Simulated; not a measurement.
# CdAu: energies, forces and stress near the listed structure

How do energy, forces, pressure and gap of CdAu change under moves of single atoms, swapped elements, distortions that keep the symmetry? Each case is one self-consistent run.

Program: an electronic-structure code. Level of theory: DFT PBEsol, scalar-relativistic, plane waves, PAW. These are calculated values, not measurements.

## (1) The structure to begin with

Symmetry: P-6m2, No. 187, hexagonal system. Conventional cell: a = 3.090 Å, b = 3.090 Å, c = 4.601 Å, α = 90.00°, β = 90.00°, γ = 120.00°. Cd (site symmetry -6m2) has 6 Au at 2.91 Å and 6 Cd at 3.09 Å as nearest neighbours. Au (site symmetry -6m2) has 6 Cd at 2.91 Å and 6 Au at 3.09 Å as nearest neighbours.

Coordinates:

```
CELL_PARAMETERS angstrom
3.09033 0.00000 0.00000
-1.54517 2.67631 0.00000
0.00000 0.00000 4.60128
ATOMIC_POSITIONS crystal
Cd 0.00000 0.00000 0.00000
Au 0.33333 0.66667 0.50000
```

The structure comes from the Materials Project (structure only).

## (2) A single atom displaced

The change: atom 2 (Au) moved by 0.15 Å.

Contents of input.yaml:

```yaml
crystal:
  lattice:
    - [3.0903320757, 0.0, 0.0]
    - [-1.5451660378, 2.6763060837, 0.0]
    - [0.0, 0.0, 4.60128205]
  atoms:
    - { symbol: Cd, position: [0.0, 0.0, 0.0] }
    - { symbol: Au, position: [0.281391826, 0.6566117663, 0.4940168849] }
basis:
  ecutwfc: 420
kpoints:
  mp_grid: { grid: [15, 15, 8] }
hamiltonian:
  xc: pbesol
scf:
  occupations: { method: gaussian, width: 0.1 }
output:
  forces: true
  stress: true
  eigenvalues: true
  populations: true
```

Started as:

```bash
$ dft run input.yaml --threads 1 --pin off --max-ram 1331MiB --backend cpu --events-out ev --progress --plain --runs-dir out
```

Standard output, shortened:

```text
Warning: RAYON_NUM_THREADS=1 ignored (pool sized by the plan → 1); use --threads N
[...]
Pseudopotentials: kind: paw
Pseudopotential: Cd, paw, valence charge 20, recommended cutoff 420 eV (normal), Cd.paw
Pseudopotential: Au, paw, valence charge 19, recommended cutoff 420 eV (normal), Au.paw
Functional definition: PBEsol
[...]
Crystal: 2 atoms, lattice volume = 38.056 Å³
Basis set: ecut = 420 eV, 735 PW (Γ), exchange–correlation on 48×48×64 points (8 copies of the dense FFT grid, shifted against one another)
Bands: 24, of which v1, the nominal top of the filled ones, is band 20 counted from 1 (19 counted from 0)
Symmetry: 1 space group operations
Space group: P1 (ITA 1), of the structure as read, at distance tolerance 3.4e-5 Å
k-points: 901 of 1800 (time reversal used)
[...]
SCF iter   1: F=—  HF=-21191.373474 eV  |F-HF|=—  |Δ(HF+E_count)|=         —  Δρ=5.65e-3  dr2=9.88e-3  ethr=1.77e-3  ⟨swp⟩=5.4  Hψ=82543  notcnv=0
[...]
SCF iter   6: F=-21191.371256 eV  HF=-21191.371256 eV  |F-HF|=4.37e-8  |Δ(HF+E_count)|=   3.90e-7  Δρ=1.27e-5  dr2=6.55e-8  ethr=2.56e-10  ⟨swp⟩=4.2  Hψ=96981  notcnv=0
[...]
SCF converged after 6 iterations
Free energy (F): -21191.371256 eV
[...]
E sigma→0 (E₀):  -21191.368765 eV
Entropy (-TS):   -0.004982 eV (-2.491 meV/atom)
Fermi energy:    17.297459 eV
[...]
--- Forces (eV/Å), atoms counted from 1 ---
  atom   1  Cd    -0.17707550    -0.00008513    -0.16161621
  atom   2  Au     0.17707994     0.00008579     0.16160898
[...]
--- Stress (GPa, compression-positive) ---
       -3.320014      -0.506620       0.212126
       -0.506620      -3.195586       0.006786
        0.212126       0.006786      -3.826220
  P = ⅓ Tr σ = -3.4473 GPa (-34.473 kbar)
--- Band table (eV; the first three rows and the last of 901) ---
  k-point 0: bands = ["-88.2863", "-85.3874", "-46.4714", "-46.4668", "-46.4436", "-39.7574", "-39.6166", "-39.5989", "7.9024", "7.9249", "8.3816", "8.3839", "8.7928", "8.8857", "11.8272", "13.0147", "13.0374", "13.9378", "14.0036", "16.1920", "19.3241", "30.1367", "30.6821", "31.5654"]
[...]
--- Löwdin populations: 2 sites ---
  site symbol       q [e]
     0     Cd     19.2783
     1     Au     19.0979
  spilling = 0.015993 (of n_electrons = 39.000000)
```

Wall time 2.3 min (1 thread of an x86-64 CPU, shared host); peak memory 0.95 GiB.

By site:

```tsv
atom	Löwdin electrons
Cd1	19.28
Au2	19.10
```

The Löwdin counts miss 0.62 of the 39 electrons, which the atomic orbitals do not span, so they are no charges.

## (3) A change within the space group

The change: strain xx, yy, zz, yz, xz, xy = +1.9, +1.9, +4.9, +0.0, +0.0, +0.0 %.

Contents of input.yaml:

```yaml
crystal:
  lattice:
    - [3.1504081313, 0.0, 0.0]
    - [-1.5752040656, 2.728333474, 0.0]
    - [0.0, 0.0, 4.8287694346]
  atoms:
    - { symbol: Cd, position: [0.0, 0.0, 0.0] }
    - { symbol: Au, position: [0.33333333, 0.66666667, 0.5] }
basis:
  ecutwfc: 420
kpoints:
  mp_grid: { grid: [15, 15, 10] }
hamiltonian:
  xc: pbesol
scf:
  occupations: { method: gaussian, width: 0.1 }
output:
  forces: true
  stress: true
  eigenvalues: true
  populations: true
```

Started as:

```bash
$ dft run input.yaml --threads 1 --pin off --max-ram 1331MiB --backend cpu --events-out ev --progress --plain --runs-dir out
```

Standard output, shortened:

```text
Warning: RAYON_NUM_THREADS=1 ignored (pool sized by the plan → 1); use --threads N
[...]
[... 4 set-up lines as earlier in the session ...]
[...]
Crystal: 2 atoms, lattice volume = 41.505 Å³
Basis set: ecut = 420 eV, 797 PW (Γ), exchange–correlation on 48×48×72 points (8 copies of the dense FFT grid, shifted against one another)
Bands: 24, of which v1, the nominal top of the filled ones, is band 20 counted from 1 (19 counted from 0)
Symmetry: 12 space group operations
Space group: P-6m2 (ITA 187), of the structure as read, at distance tolerance 3.5e-5 Å
k-points: 162 of 2250 (time reversal used)
[...]
SCF iter   1: F=—  HF=-21191.224739 eV  |F-HF|=—  |Δ(HF+E_count)|=         —  Δρ=5.41e-3  dr2=1.12e-2  ethr=1.77e-3  ⟨swp⟩=5.4  Hψ=14937  notcnv=0
[...]
SCF iter   7: F=-21191.222173 eV  HF=-21191.222173 eV  |F-HF|=8.08e-10  |Δ(HF+E_count)|=   7.01e-8  Δρ=5.81e-6  dr2=1.27e-8  ethr=2.56e-10  ⟨swp⟩=5.3  Hψ=13288  notcnv=0
[...]
SCF converged after 7 iterations
Free energy (F): -21191.222173 eV
[...]
E sigma→0 (E₀):  -21191.220856 eV
Entropy (-TS):   -0.002634 eV (-1.317 meV/atom)
Fermi energy:    15.417346 eV
[...]
--- Forces (eV/Å), atoms counted from 1 ---
  atom   1  Cd     0.00000000     0.00000000     0.00000000
  atom   2  Au     0.00000000    -0.00000000     0.00000000
[...]
--- Stress (GPa, compression-positive) ---
       -9.197096       0.000000       0.000000
        0.000000      -9.197096       0.000000
        0.000000       0.000000     -12.406541
  P = ⅓ Tr σ = -10.2669 GPa (-102.669 kbar)
--- Band table (eV; the first three rows and the last of 162) ---
[... band rows left out ...]
[...]
--- Löwdin populations: 2 sites ---
  site symbol       q [e]
     0     Cd     19.3094
     1     Au     19.1030
  spilling = 0.015066 (of n_electrons = 39.000000)
```

Run time: 28 s. Hardware: 1 thread of an x86-64 CPU, shared host; peak memory 0.45 GiB.

Site by site:

```tsv
atom	Löwdin electrons
Cd1	19.31
Au2	19.10
```

The Löwdin counts miss 0.59 of the 39 electrons, which the atomic orbitals do not span, so they are no charges.

## (4) A distortion that keeps the symmetry

The change: strain xx, yy, zz, yz, xz, xy = +4.0, +4.0, -2.0, +0.0, +0.0, +0.0 %.

input.yaml: that of step 3 with these lines changed.

```diff
@@ -2,5 +2,5 @@
   lattice:
-    - [3.1504081313, 0.0, 0.0]
-    - [-1.5752040656, 2.728333474, 0.0]
-    - [0.0, 0.0, 4.8287694346]
+    - [3.2144707152, 0.0, 0.0]
+    - [-1.6072353575, 2.7838132991, 0.0]
+    - [0.0, 0.0, 4.5100386269]
   atoms:
@@ -20,2 +20 @@
   eigenvalues: true
-  populations: true
```

Started as:

```bash
$ dft run input.yaml --threads 1 --pin off --max-ram 1331MiB --backend cpu --events-out ev --progress --plain --runs-dir out
```

Standard output, shortened:

```text
Warning: RAYON_NUM_THREADS=1 ignored (pool sized by the plan → 1); use --threads N
[...]
[... 4 set-up lines as earlier in the session ...]
[...]
Crystal: 2 atoms, lattice volume = 40.358 Å³
Basis set: ecut = 420 eV, 795 PW (Γ), exchange–correlation on 48×48×64 points (8 copies of the dense FFT grid, shifted against one another)
Bands: 24, of which v1, the nominal top of the filled ones, is band 20 counted from 1 (19 counted from 0)
[... 1 set-up line as earlier in the session ...]
Space group: P-6m2 (ITA 187), of the structure as read, at distance tolerance 3.4e-5 Å
k-points: 162 of 2250 (time reversal used)
[...]
SCF iter   1: F=—  HF=-21191.316214 eV  |F-HF|=—  |Δ(HF+E_count)|=         —  Δρ=5.53e-3  dr2=1.07e-2  ethr=1.77e-3  ⟨swp⟩=5.4  Hψ=15017  notcnv=0
[...]
SCF iter   6: F=-21191.313837 eV  HF=-21191.313837 eV  |F-HF|=1.92e-8  |Δ(HF+E_count)|=   4.08e-7  Δρ=9.77e-6  dr2=5.00e-8  ethr=2.56e-10  ⟨swp⟩=4.2  Hψ=15548  notcnv=0
[...]
SCF converged after 6 iterations
Free energy (F): -21191.313837 eV
[...]
E sigma→0 (E₀):  -21191.312814 eV
Entropy (-TS):   -0.002046 eV (-1.023 meV/atom)
Fermi energy:    15.963021 eV
[...]
--- Forces (eV/Å), atoms counted from 1 ---
  atom   1  Cd     0.00000000    -0.00000000     0.00000000
  atom   2  Au    -0.00000000     0.00000000     0.00000000
[...]
--- Stress (GPa, compression-positive) ---
       -7.059736       0.000000       0.000000
       -0.000000      -7.059736       0.000000
        0.000000       0.000000      -7.547005
  P = ⅓ Tr σ = -7.2222 GPa (-72.222 kbar)
--- Band table (eV; the first three rows and the last of 162) ---
  k-point 0: bands = ["-89.4458", "-86.5644", "-47.6506", "-47.6506", "-47.6248", "-40.9170", "-40.7765", "-40.7765", "6.8887", "7.1099", "7.2640", "7.2640", "7.5958", "7.5958", "11.0057", "11.9260", "11.9260", "12.6738", "12.6738", "15.5482", "18.5743", "28.2942", "28.2942", "28.5455"]
[...]
```

Wall time 21 s (1 thread of an x86-64 CPU, shared host); peak memory 0.46 GiB.

## (5) Substitution of an element, cell strained: Au → Re, first probe

The change: Re takes all sites of Au, and lengths are scaled by 1.032 as a first guess of the size; strain xx, yy, zz, yz, xz, xy = +0.9, +0.9, +0.9, +0.0, +0.0, +0.0 %.

Contents of input.yaml:

```yaml
crystal:
  lattice:
    - [3.2188177087, 0.0, 0.0]
    - [-1.6094088543, 2.7875779059, 0.0]
    - [0.0, 0.0, 4.7925879105]
  atoms:
    - { symbol: Cd, position: [0.0, 0.0, 0.0] }
    - { symbol: Re, position: [0.33333333, 0.66666667, 0.5] }
basis:
  ecutwfc: 420
kpoints:
  mp_grid: { grid: [6, 6, 4] }
hamiltonian:
  xc: pbesol
scf:
  occupations: { method: gaussian, width: 0.1 }
output:
  forces: true
  stress: true
  eigenvalues: true
```

Started as:

```bash
$ dft run input.yaml --threads 1 --pin off --max-ram 1331MiB --backend cpu --events-out ev --progress --plain --runs-dir out
```

Standard output, shortened:

```text
Warning: RAYON_NUM_THREADS=1 ignored (pool sized by the plan → 1); use --threads N
[...]
[... 2 set-up lines as earlier in the session ...]
Pseudopotential: Re, paw, valence charge 15, recommended cutoff 420 eV (normal), Re.paw
[... 1 set-up line as earlier in the session ...]
[...]
Crystal: 2 atoms, lattice volume = 43.002 Å³
Basis set: ecut = 420 eV, 869 PW (Γ), exchange–correlation on 48×48×72 points (8 copies of the dense FFT grid, shifted against one another)
Bands: 22, of which v1, the nominal top of the filled ones, is band 18 counted from 1 (17 counted from 0)
[... 2 set-up lines as earlier in the session ...]
k-points: 21 of 144 (time reversal used)
[...]
SCF iter   1: F=—  HF=-18918.490139 eV  |F-HF|=—  |Δ(HF+E_count)|=         —  Δρ=1.07e-2  dr2=6.54e-2  ethr=1.77e-3  ⟨swp⟩=5.0  Hψ=1760  notcnv=0
[...]
SCF iter   7: F=-18918.474796 eV  HF=-18918.474796 eV  |F-HF|=3.77e-8  |Δ(HF+E_count)|=   1.49e-7  Δρ=1.31e-5  dr2=6.03e-8  ethr=2.86e-10  ⟨swp⟩=5.1  Hψ=1776  notcnv=0
[...]
SCF converged after 7 iterations
Free energy (F): -18918.474796 eV
[...]
E sigma→0 (E₀):  -18918.463833 eV
Entropy (-TS):   -0.021926 eV (-10.963 meV/atom)
Fermi energy:    14.291596 eV
[...]
--- Forces (eV/Å), atoms counted from 1 ---
  atom   1  Cd     0.00000000     0.00000000     0.00000000
  atom   2  Re     0.00000000    -0.00000000     0.00000000
[...]
--- Stress (GPa, compression-positive) ---
      -33.917906       0.000000       0.000000
        0.000000     -33.917906       0.000000
        0.000000       0.000000     -16.881406
  P = ⅓ Tr σ = -28.2391 GPa (-282.391 kbar)
--- Band table (eV; the first three rows and the last of 21) ---
  k-point 0: bands = ["-87.6542", "-65.6366", "-48.7450", "-48.7450", "-48.6876", "-27.4628", "-27.2908", "-27.2908", "5.9067", "6.1884", "6.1884", "6.4766", "6.5628", "6.5628", "11.5011", "13.6969", "13.6969", "14.1613", "15.0672", "15.0672", "18.4729", "26.7991"]
[...]
```

Wall time 4.7 s (1 thread of an x86-64 CPU, shared host); peak memory 0.33 GiB.

## (6) Substitution of an element, cell strained: Au → Re

input.yaml: that of step 5 with these lines changed.

```diff
@@ -11,3 +11,3 @@
 kpoints:
-  mp_grid: { grid: [6, 6, 4] }
+  mp_grid: { grid: [15, 15, 10] }
 hamiltonian:
```

Started as:

```bash
$ dft run input.yaml --threads 1 --pin off --max-ram 1331MiB --backend cpu --events-out ev --progress --plain --runs-dir out
```

Standard output, shortened:

```text
Warning: RAYON_NUM_THREADS=1 ignored (pool sized by the plan → 1); use --threads N
[...]
[... 4 set-up lines as earlier in the session ...]
[...]
Crystal: 2 atoms, lattice volume = 43.002 Å³
Basis set: ecut = 420 eV, 869 PW (Γ), exchange–correlation on 48×48×72 points (8 copies of the dense FFT grid, shifted against one another)
Bands: 22, of which v1, the nominal top of the filled ones, is band 18 counted from 1 (17 counted from 0)
[... 2 set-up lines as earlier in the session ...]
k-points: 162 of 2250 (time reversal used)
[...]
SCF iter   1: F=—  HF=-18918.520058 eV  |F-HF|=—  |Δ(HF+E_count)|=         —  Δρ=9.43e-3  dr2=6.44e-2  ethr=1.77e-3  ⟨swp⟩=5.0  Hψ=13525  notcnv=0
[...]
SCF iter   7: F=-18918.507226 eV  HF=-18918.507226 eV  |F-HF|=1.45e-8  |Δ(HF+E_count)|=   7.58e-8  Δρ=7.20e-6  dr2=2.12e-8  ethr=2.86e-10  ⟨swp⟩=5.0  Hψ=13286  notcnv=0
[...]
SCF converged after 7 iterations
Free energy (F): -18918.507226 eV
[...]
E sigma→0 (E₀):  -18918.500548 eV
Entropy (-TS):   -0.013355 eV (-6.677 meV/atom)
Fermi energy:    14.349336 eV
[...]
--- Forces (eV/Å), atoms counted from 1 ---
  atom   1  Cd     0.00000000     0.00000000     0.00000000
  atom   2  Re    -0.00000000    -0.00000000     0.00000000
[...]
--- Stress (GPa, compression-positive) ---
      -33.863837       0.000000       0.000000
        0.000000     -33.863837       0.000000
        0.000000       0.000000     -17.492522
  P = ⅓ Tr σ = -28.4067 GPa (-284.067 kbar)
--- Band table (eV; the first three rows and the last of 162) ---
  k-point 0: bands = ["-87.6482", "-65.6246", "-48.7385", "-48.7385", "-48.6832", "-27.4220", "-27.2947", "-27.2947", "5.9102", "6.1945", "6.1945", "6.4788", "6.5681", "6.5681", "11.5014", "13.6819", "13.6819", "14.1682", "15.0856", "15.0856", "18.4916", "26.7851"]
[...]
```

Wall time 21 s (1 thread of an x86-64 CPU, shared host); peak memory 0.46 GiB.

## (7) All points side by side

```
step                                                case  energy (meV/atom)  pressure (GPa)  largest force (eV/Å)  gap on the mesh (eV)
   2                             a single atom displaced               +0.0            -3.4                  0.24                  0.00
   3                     a change within the space group             +74.0*           -10.3                  0.00                  0.00
   4                a distortion that keeps the symmetry             +28.0*            -7.2                  0.00                  0.00
   6  substitution of an element, cell strained: Au → Re                n/a           -28.4                  0.00                  0.00
```

Energies are counted from step 2, with the smearing taken to zero; a star marks another k mesh, which can shift energies by itself, so starred rows don't rank against the others. Other atoms or functionals have another zero of energy (n/a). A gap of 0.00 means none on the mesh at this level.

In words: Among the distorted cells of the listed formula and level the largest force, 0.24 eV/Å, comes in step 2, shared by 2 atoms. The distorted cells of the listed formula and level show no gap on the mesh. The runs treat Au, Re without spin-orbit coupling.
